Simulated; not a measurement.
# MnGa4: magnetic states

This session on MnGa4 sets out to test the held total moment.

Program: an electronic-structure code. Level of theory: DFT PBEsol, scalar-relativistic, plane waves, PAW. These are calculated values, not measurements.

## 1. The starting structure

It takes space group Im-3m (No. 229, cubic). Conventional cell: a = 5.544 Å, b = 5.544 Å, c = 5.544 Å, α = 90.00°, β = 90.00°, γ = 90.00°. Mn (site symmetry m-3m) is surrounded by 8 Ga at 2.40 Å. Ga (site symmetry -3m) is surrounded by 2 Mn at 2.40 Å.

Coordinates:

```
Mn Ga
1.0
    -2.77186    2.77186    2.77186
     2.77186   -2.77186    2.77186
     2.77186    2.77186   -2.77186
Mn Ga
1 4
Direct
  0.00000 0.00000 0.00000
  0.00000 0.00000 0.50000
  0.00000 0.50000 0.00000
  0.50000 0.00000 0.00000
  0.50000 0.50000 0.50000
```

Source of the structure: the Materials Project (structure only). It is taken as it stands there.

## 2. The base input

File input.yaml:

```yaml
crystal:
  lattice:
    - [-2.77186439, 2.77186439, 2.77186439]
    - [2.77186439, -2.77186439, 2.77186439]
    - [2.77186439, 2.77186439, -2.77186439]
  atoms:
    - { symbol: Mn, position: [0.0, 0.0, 0.0], spin: 0.59 }
    - { symbol: Ga, position: [0.0, 0.0, 0.5] }
    - { symbol: Ga, position: [0.0, 0.5, 0.0] }
    - { symbol: Ga, position: [0.5, 0.0, 0.0] }
    - { symbol: Ga, position: [0.5, 0.5, 0.5] }
basis:
  ecutwfc: 420
kpoints:
  mp_grid: { grid: [10, 10, 10] }
hamiltonian:
  xc: pbesol
scf:
  occupations: { method: gaussian, width: 0.1 }
output:
  forces: true
  stress: true
  eigenvalues: true
  populations: true
  write_density: true
  write_potential: true
  elf: true
  volumetric_format: npy
magnetization:
  spin_polarized: true
```

Its results, from an earlier run: -3768.5026 eV/atom at zero smearing, pressure -1.85 GPa, largest force 0.000 eV/Å, no gap on the mesh, site moments Mn +0.59 μB, in 12 SCF cycles and 28 s.

## 3. Held total moment set to 0 μB

Edit input.yaml of step 2 so:

```diff
@@ -6,3 +6,3 @@
   atoms:
-    - { symbol: Mn, position: [0.0, 0.0, 0.0], spin: 0.59 }
+    - { symbol: Mn, position: [0.0, 0.0, 0.0] }
     - { symbol: Ga, position: [0.0, 0.0, 0.5] }
@@ -19,2 +19,3 @@
   occupations: { method: gaussian, width: 0.1 }
+  lower_state_search: "off"
 output:
@@ -23,8 +24,5 @@
   eigenvalues: true
-  populations: true
-  write_density: true
-  write_potential: true
-  elf: true
-  volumetric_format: npy
 magnetization:
   spin_polarized: true
+  initial_magnetization: 0.0
+  spin_locking: { lock_magnetization: hard }
```

Command:

```
dft run input.yaml --threads 1 --pin off --max-ram 2560MiB --backend cpu --events-out ev --progress --plain --runs-dir out
```

The log of the run, shortened:

```text
Warning: output.stress: scf.convergence.dr2_threshold = 1e-7 eV (the SCF's general default) is looser than the 5e-10 eV advised for a printed stress (1e-10 eV for each atom of the cell: 5). What an SCF threshold leaves in a stress goes as its square root, and in the free energy as the [...]
Warning: RAYON_NUM_THREADS=1 ignored (pool sized by the plan → 1); use --threads N
[...]
Pseudopotentials: kind: paw
Pseudopotential: Mn, paw, valence charge 15, recommended cutoff 420 eV (normal), Mn.paw
Pseudopotential: Ga, paw, valence charge 13, recommended cutoff 420 eV (normal), Ga.paw
Functional definition: PBEsol
[...]
Crystal: 5 atoms, lattice volume = 85.188 Å³
Basis set: ecut = 420 eV, 1601 PW (Γ), exchange–correlation on 72×72×72 points (8 copies of the dense FFT grid, shifted against one another)
Bands: 41, of which v1, the nominal top of the filled ones, is band 34 counted from 1 (33 counted from 0)
Symmetry: 48 space group operations
Space group: Im-3m (ITA 229), of the structure as read, at distance tolerance 4.4e-5 Å
k-points: 47 of 1000
[...]
SCF iter   1: F=—  HF=-18850.388036 eV  |F-HF|=—  |Δ(HF+E_count)|=         —  Δρ=1.23e-1 (↑1.23e-1 ↓1.23e-1)  dr2=7.82e1  dr2_m=0.00e0  M=0.000 μB ∫|m|=0.000 μB  β_m=0.30  ethr=3.10e-3  ⟨swp⟩=5.8  Hψ=6649  notcnv=0
[...]
spin=Collinear: Kerker preconditioning applied to the charge; magnetization (m = ρ↑ − ρ↓) channel mixes plain (no charge-response kernel on spin).
[...]
SCF iter  14: F=-18842.496225 eV  HF=-18842.496225 eV  |F-HF|=7.82e-10  |Δ(HF+E_count)|=   1.63e-9  Δρ=5.00e-7 (↑5.00e-7 ↓5.00e-7)  dr2=8.86e-10  dr2_m=0.00e0  M=0.000 μB ∫|m|=0.000 μB  ethr=8.87e-11  ⟨swp⟩=2.6  Hψ=5493  notcnv=0
[...]
SCF converged after 14 iterations
Stability checked in part: among states of this total moment the steps that led to this state did not find it unstable. No probe was made; neither looks for a lower state of another moment (fixed_total_moment; see scf.lower_state_search)
Magnetization: 0.0000 μB (33.5000 up, 33.5000 down)
Absolute magnetization: 0.0000 μB (∫|ρ↑−ρ↓|)
Spin contamination: 0.0000 ħ² per cell (⟨S²⟩ above its minimum at these occupations)
Per-site moments (μB) at R_I (Å): [(0.0, 0.990208303254001), (0.0, 0.990208303254001), (0.0, 0.990208303254001), (0.0, 0.990208303254001), (0.0, 0.990208303254001)]
Free energy (F): -18842.496225 eV
[...]
E sigma→0 (E₀):  -18842.486523 eV
Entropy (-TS):   -0.019403 eV (-3.881 meV/atom)
Fermi energy:    11.136186 (↑ 11.136186, ↓ 11.136186) eV
[...]
--- Forces (eV/Å), atoms counted from 1 ---
  atom   1  Mn    -0.00000000     0.00000000    -0.00000000
  atom   2  Ga     0.00000000     0.00000000     0.00000000
  atom   3  Ga     0.00000000    -0.00000000     0.00000000
  atom   4  Ga     0.00000000    -0.00000000    -0.00000000
  atom   5  Ga     0.00000000    -0.00000000     0.00000000
[...]
--- Stress (GPa, compression-positive) ---
       -2.094021      -0.000000      -0.000000
        0.000000      -2.094021      -0.000000
       -0.000000       0.000000      -2.094021
  P = ⅓ Tr σ = -2.0940 GPa (-20.940 kbar)
--- Band table (eV; the first three rows and the last of 94) ---
[...]
```

Run time: 15 s. Hardware: 1 thread of Intel Xeon Platinum 8375C at 2.90GHz (Ice Lake), shared host; peak memory 0.56 GiB.

This run gives -3768.4973 eV/atom at zero smearing, pressure -2.09 GPa and no gap on the mesh. The log warns that no starting moments were given.

## 4. Held total moment: 0.62 μB

Edit input.yaml of step 3 so:

```diff
@@ -26,3 +26,3 @@
   spin_polarized: true
-  initial_magnetization: 0.0
+  initial_magnetization: 0.62
   spin_locking: { lock_magnetization: hard }
```

Command:

```
dft run input.yaml --threads 1 --pin off --max-ram 2560MiB --backend cpu --events-out ev --progress --plain --runs-dir out
```

The log of the run, shortened:

```text
[...]
SCF converged after 14 iterations
Stability checked in part: among states of this total moment the steps that led to this state did not find it unstable. No probe was made; neither looks for a lower state of another moment (fixed_total_moment; see scf.lower_state_search)
Magnetization: 0.6200 μB (33.8100 up, 33.1900 down)
Absolute magnetization: 0.7975 μB (∫|ρ↑−ρ↓|, with the PAW one-centre terms)
Spin contamination: 0.0294 ħ² per cell (⟨S²⟩ above its minimum at these occupations)
Per-site moments (μB) at R_I (Å): [(0.6367318329150781, 0.990208303254001), (-0.008975335303611248, 0.990208303254001), (-0.008975335303611096, 0.990208303254001), (-0.008975335303610976, 0.990208303254001), (-0.008975335303611208, 0.990208303254001)]
Free energy (F): -18842.516628 eV
[...]
E sigma→0 (E₀):  -18842.511108 eV
Entropy (-TS):   -0.011039 eV (-2.208 meV/atom)
Fermi energy:    11.059136 (↑ 11.089730, ↓ 11.028542) eV
[...]
--- Forces (eV/Å), atoms counted from 1 ---
  atom   1  Mn    -0.00000000     0.00000000     0.00000000
  atom   2  Ga     0.00000000    -0.00000000    -0.00000000
  atom   3  Ga     0.00000000    -0.00000000     0.00000000
  atom   4  Ga     0.00000000    -0.00000000    -0.00000000
  atom   5  Ga     0.00000000     0.00000000     0.00000000
[...]
--- Stress (GPa, compression-positive) ---
       -1.784768      -0.000000       0.000000
        0.000000      -1.784768       0.000000
       -0.000000       0.000000      -1.784768
  P = ⅓ Tr σ = -1.7848 GPa (-17.848 kbar)
--- Band table (eV; the first three rows and the last of 94) ---
[...]
```

Run time: 26 s. Hardware: 1 thread of Intel Xeon Platinum 8375C at 2.90GHz (Ice Lake), shared host; peak memory 0.59 GiB.

Read-out: -3768.5022 eV/atom at zero smearing, pressure -1.78 GPa and no gap on the mesh. Site moments in spheres: Mn +0.64 μB; cell moment 0.62 μB.

## 5. Held total moment: 1.25 μB

Edit input.yaml of step 4 so:

```diff
@@ -26,3 +26,3 @@
   spin_polarized: true
-  initial_magnetization: 0.62
+  initial_magnetization: 1.25
   spin_locking: { lock_magnetization: hard }
```

Command:

```
dft run input.yaml --threads 1 --pin off --max-ram 2560MiB --backend cpu --events-out ev --progress --plain --runs-dir out
```

The log of the run, shortened:

```text
[...]
SCF converged after 14 iterations
Stability checked in part: among states of this total moment the steps that led to this state did not find it unstable. No probe was made; neither looks for a lower state of another moment (fixed_total_moment; see scf.lower_state_search)
an eigenvalue changed by more than its tolerance at an iteration that met the thresholds in force, so the SCF went on 1 time: the last check found none over its tolerance
Magnetization: 1.2500 μB (34.1250 up, 32.8750 down)
Absolute magnetization: 1.3773 μB (∫|ρ↑−ρ↓|, with the PAW one-centre terms)
Spin contamination: 0.0486 ħ² per cell (⟨S²⟩ above its minimum at these occupations)
Per-site moments (μB) at R_I (Å): [(1.0623863056087142, 0.990208303254001), (0.0004043206064988288, 0.990208303254001), (0.0004043206064985266, 0.990208303254001), (0.0004043206064988993, 0.990208303254001), (0.0004043206064989697, 0.990208303254001)]
Free energy (F): -18842.339568 eV
[...]
E sigma→0 (E₀):  -18842.332656 eV
Entropy (-TS):   -0.013823 eV (-2.765 meV/atom)
Fermi energy:    10.624512 (↑ 11.130947, ↓ 10.118078) eV
[...]
--- Forces (eV/Å), atoms counted from 1 ---
  atom   1  Mn    -0.00000000     0.00000000     0.00000000
  atom   2  Ga     0.00000000    -0.00000000     0.00000000
  atom   3  Ga     0.00000000    -0.00000000     0.00000000
  atom   4  Ga     0.00000000     0.00000000    -0.00000000
  atom   5  Ga     0.00000000    -0.00000000     0.00000000
[...]
--- Stress (GPa, compression-positive) ---
       -0.778960       0.000000      -0.000000
        0.000000      -0.778960      -0.000000
        0.000000       0.000000      -0.778960
  P = ⅓ Tr σ = -0.7790 GPa (-7.790 kbar)
--- Band table (eV; the first three rows and the last of 94) ---
[...]
```

Run time: 33 s. Hardware: 1 thread of Intel Xeon Platinum 8375C at 2.90GHz (Ice Lake), shared host; peak memory 0.59 GiB.

This run gives -3768.4665 eV/atom at zero smearing, pressure -0.78 GPa and no gap on the mesh. Site moments in spheres: Mn +1.06 μB; cell moment 1.25 μB.

## 6. Held total moment: 1.88 μB

Edit input.yaml of step 5 so:

```diff
@@ -26,3 +26,3 @@
   spin_polarized: true
-  initial_magnetization: 1.25
+  initial_magnetization: 1.88
   spin_locking: { lock_magnetization: hard }
```

Command:

```
dft run input.yaml --threads 1 --pin off --max-ram 2560MiB --backend cpu --events-out ev --progress --plain --runs-dir out
```

The log of the run, shortened:

```text
Warning: output.stress: scf.convergence.dr2_threshold = 1e-7 eV (the SCF's general default) is looser than the 5e-10 eV advised for a printed stress (1e-10 eV for each atom of the cell: 5). What an SCF threshold leaves in a stress goes as its square root, and in the free energy as the [...]
Warning: RAYON_NUM_THREADS=1 ignored (pool sized by the plan → 1); use --threads N
[...]
[... 4 set-up lines as earlier in the session ...]
[...]
Crystal: 5 atoms, lattice volume = 85.188 Å³
Basis set: ecut = 420 eV, 1601 PW (Γ), exchange–correlation on 72×72×72 points (8 copies of the dense FFT grid, shifted against one another)
Bands: 42, of which v1, the nominal top of the filled ones, is band 34 counted from 1 (33 counted from 0)
[... 2 set-up lines as earlier in the session ...]
[...]
Magnetization: 1.8800 μB (34.4400 up, 32.5600 down)
Absolute magnetization: 1.9914 μB (∫|ρ↑−ρ↓|, with the PAW one-centre terms)
Spin contamination: 0.0723 ħ² per cell (⟨S²⟩ above its minimum at these occupations)
Per-site moments (μB) at R_I (Å): [(1.5505555753406133, 0.990208303254001), (0.003959270409974078, 0.990208303254001), (0.003959270409974132, 0.990208303254001), (0.003959270409973617, 0.990208303254001), (0.003959270409973605, 0.990208303254001)]
Free energy (F): -18842.007976 eV
[...]
E sigma→0 (E₀):  -18841.997518 eV
Entropy (-TS):   -0.020916 eV (-4.183 meV/atom)
Fermi energy:    10.648660 (↑ 11.185257, ↓ 10.112064) eV
[...]
--- Forces (eV/Å), atoms counted from 1 ---
  atom   1  Mn    -0.00000000    -0.00000000     0.00000000
  atom   2  Ga     0.00000000     0.00000000     0.00000000
  atom   3  Ga     0.00000000    -0.00000000     0.00000000
  atom   4  Ga     0.00000000    -0.00000000    -0.00000000
  atom   5  Ga     0.00000000     0.00000000     0.00000000
[...]
--- Stress (GPa, compression-positive) ---
        0.925302       0.000000      -0.000000
        0.000000       0.925302      -0.000000
        0.000000      -0.000000       0.925302
  P = ⅓ Tr σ = 0.9253 GPa (9.253 kbar)
--- Band table (eV; the first three rows and the last of 94) ---
[...]
```

Wall time 31 s (1 thread of Intel Xeon Platinum 8375C at 2.90GHz (Ice Lake), shared host); peak memory 0.59 GiB.

This run gives -3768.3995 eV/atom at zero smearing, pressure 0.93 GPa and no gap on the mesh. Site moments in spheres: Mn +1.55 μB; cell moment 1.88 μB.

[end of part 1 of 2]
